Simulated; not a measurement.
# TiHCl+ (doublet): correlated methods under varied settings

Aim: run TiHCl+ (doublet) at one geometry under a spread of methods and options, and see what each costs and gives.

The runs use an electronic-structure code, Gaussian basis; the settings change from run to run.

32 further runs of the same task are left out: 8 for a known fault of the program, 12 that didn't finish, 12 set aside as unsound or not needed. Runs told in other sessions of the task aren't counted.

## 1. What is computed

The geometry is a PBE0/def2-TZVP stationary point (not a proven minimum) of the parent state, kept for this charge and spin.

3 atoms, charge 1, spin multiplicity 2.

Atoms are counted from 1 here; the program's logs count them from 0.

Bond lengths: Ti1–Cl2 2.255 Å, Ti1–H3 1.805 Å. Angles: Cl2–Ti1–H3 180.0°.

## 2. MP2 on UHF/6-31G

in.yaml

```yaml
crystal:
  periodic: [false, false, false]
  atoms:
    - {symbol: Ti, position_ang: [0.000000, 0.000000, 0.149900]}
    - {symbol: Cl, position_ang: [0.000000, 0.000000, -2.105000]}
    - {symbol: H, position_ang: [0.000000, 0.000000, 1.955100]}
basis:
  gaussian: {orbitals: 6-31G}
total_charge: 1
magnetization: {spin_polarized: true, initial_magnetization: 1}
correlation: {method: mp2, electrons: all}
output: {forces: true}
```

Launch:

```sh
dft run in.yaml --threads 1 --pin off --events-out ev --progress --plain --max-ram 2393MiB
```

The log of the run, cut to the lines that bear on the results:

```text
Functional definition: HF
  name "HF"
  cite "Fock, Z. Phys. 61, 126 (1930) doi:10.1007/BF01340294"
  parent pbe
[...]
576 factors; integrals over basis functions are off by at most 4.1e-4 eV
[...]
mean field -35596.15561476 eV, -1308.1345909014 hartree, gradient 1.7e-6 eV, S^2 0.871289; 16 other end points of the search recorded, 0 dependent functions left out
reference -35596.15561476 eV, -1308.1345909014 hartree; 20, 19 occupied and 24, 25 virtual orbitals, 576 factors
second order -6.07340667 eV of doubles, -0.00000000 eV of singles
[...]
Total energy: -35602.22902143 eV, -1308.3577844800 hartree
Atom 0 at     0.000000     0.000000     0.149900 Å, force    -0.000000    -0.000000     0.397172 eV/Å
Atom 1 at     0.000000     0.000000    -2.105000 Å, force    -0.000000    -0.000000     2.053752 eV/Å
Atom 2 at     0.000000     0.000000     1.955100 Å, force     0.000000    -0.000000    -2.450924 eV/Å
Dipole moment:    -0.000000     0.000000    -0.509448 e Å
```

Run time: 7.5 s. Hardware: 1 thread of Arm Neoverse V1, shared host.

From the report: ⟨S²⟩ of the determinant 0.871 (pure doublet: 0.75).

## 3. NEVPT2(5,4)/def2-SVP

in.yaml

```yaml
crystal:
  periodic: [false, false, false]
  atoms:
    - {symbol: Ti, position_ang: [0.000000, 0.000000, 0.149900]}
    - {symbol: Cl, position_ang: [0.000000, 0.000000, -2.105000]}
    - {symbol: H, position_ang: [0.000000, 0.000000, 1.955100]}
basis:
  gaussian: {orbitals: def2-SVP}
total_charge: 1
magnetization: {spin_polarized: false, initial_magnetization: 1}
correlation: {method: sc_nevpt2, electrons: outside_noble_gas, active_space: {window: {electrons: 5, orbitals: 4}}}
accuracy: high
```

Launched as before.

The log of the run, cut to the lines that bear on the results:

```text
Functional definition: HF
  name "HF"
  cite "Fock, Z. Phys. 61, 126 (1930) doi:10.1007/BF01340294"
  parent pbe
[...]
1091 factors; integrals over basis functions are off by at most 4.2e-9 eV
[...]
mean field -35592.08513037 eV, -1307.9850033594 hartree, gradient 2.9e-8 eV, S^2 0.750000; 15 other end points of the search recorded, 0 dependent functions left out
reference -35592.08513037 eV, -1307.9850033594 hartree; 20, 19 occupied and 34, 35 virtual orbitals, 1091 factors
state -35592.77965120 eV, -1308.0105265291 hartree
state -35592.77965120 eV, -1308.0105265291 hartree; corrected -35597.30205157 eV, -1308.1767216774 hartree
Total energy: -35597.30205157 eV, -1308.1767216774 hartree
```

Wall time 22 s (1 thread of Arm Neoverse V1, shared host).

From the report: 24 determinants; active occupations 2.00, 1.90, 1.00, 0.10.

## 4. CCSD on UHF/def2-SVP

in.yaml

```yaml
crystal:
  periodic: [false, false, false]
  atoms:
    - {symbol: Ti, position_ang: [0.000000, 0.000000, 0.149900]}
    - {symbol: Cl, position_ang: [0.000000, 0.000000, -2.105000]}
    - {symbol: H, position_ang: [0.000000, 0.000000, 1.955100]}
basis:
  gaussian: {orbitals: def2-SVP}
total_charge: 1
magnetization: {spin_polarized: true, initial_magnetization: 1}
correlation: {method: ccsd, electrons: outside_noble_gas, diis_vectors: 1}
```

The command is unchanged.

The log of the run, cut to the lines that bear on the results:

```text
Functional definition: HF
  name "HF"
  cite "Fock, Z. Phys. 61, 126 (1930) doi:10.1007/BF01340294"
  parent pbe
[...]
561 factors; integrals over basis functions are off by at most 1.7e-3 eV
[...]
mean field -35592.19417799 eV, -1307.9890107854 hartree, gradient 2.3e-6 eV, S^2 1.173077; 37 other end points of the search recorded, 0 dependent functions left out
determinant -35592.19417799 eV, -1307.9890107854 hartree, with singles and doubles -35597.88119256 eV, -1308.1980047159 hartree
determinant -35591.83515384 eV, -1307.9758168913 hartree, with singles and doubles -35596.68853735 eV, -1308.1541754456 hartree
determinant -35591.61084475 eV, -1307.9675736842 hartree, with singles and doubles -35596.50105184 eV, -1308.1472854800 hartree
determinant -35591.19217561 eV, -1307.9521878772 hartree, with singles and doubles -35596.09207334 eV, -1308.1322557975 hartree
[...]
determinant -35589.55261066 eV, -1307.8919349767 hartree, with singles and doubles -35594.60880930 eV, -1308.0777468495 hartree
determinant -35589.54571116 eV, -1307.8916814247 hartree, with singles and doubles -35594.60588239 eV, -1308.0776392874 hartree
determinant -35589.51298770 eV, -1307.8904788596 hartree, with singles and doubles -35594.62221309 eV, -1308.0782394295 hartree
determinant -35589.50500393 eV, -1307.8901854613 hartree, with singles and doubles -35594.61636914 eV, -1308.0780246684 hartree
14 core orbitals not correlated: weight in the atoms' cores, before any rotation towards them, 0.999 or more for the frozen orbitals, at most 0.001 for the correlated occupied ones
reference -35592.19417799 eV, -1307.9890107854 hartree; 6, 5 occupied and 34, 35 virtual orbitals, 561 factors
second order -4.83715517 eV of doubles, -0.00000000 eV of singles
cycle   1  -5.70050673 eV  change   -1.3e-2 eV  update   1.3e-2
[...]
cycle  53  -5.75983724 eV  change   -2.2e-6 eV  update   2.4e-6
Total energy: -35597.95401523 eV, -1308.2006808999 hartree
```

It took 36 s on 1 thread of Arm Neoverse V1, shared host.

From the report: ⟨S²⟩ of the determinant 1.173 (pure doublet: 0.75); correlation -5.7598 eV; T1 0.079; largest double amplitude 0.07.

## 5. All runs side by side

```
               level         correlated  functions  energy (eV)   time
    MP2 on UHF/6-31G                all         44  -35602.2290  7.5 s
NEVPT2(5,4)/def2-SVP  outside noble gas         54  -35597.3021   22 s
CCSD on UHF/def2-SVP  outside noble gas         54  -35597.9540   36 s
```

## 6. Outcome

| quantity | value |
| --- | --- |
| runs | 3 |
| quickest | MP2 on UHF/6-31G, 7.5 s |
| slowest | CCSD on UHF/def2-SVP, 36 s |

In words: Total energies in different bases, with other cores or another treatment of relativity can't be set against each other. CCSD on UHF/def2-SVP took 5 times as long as MP2 on UHF/6-31G; the jobs differ in more than the method.
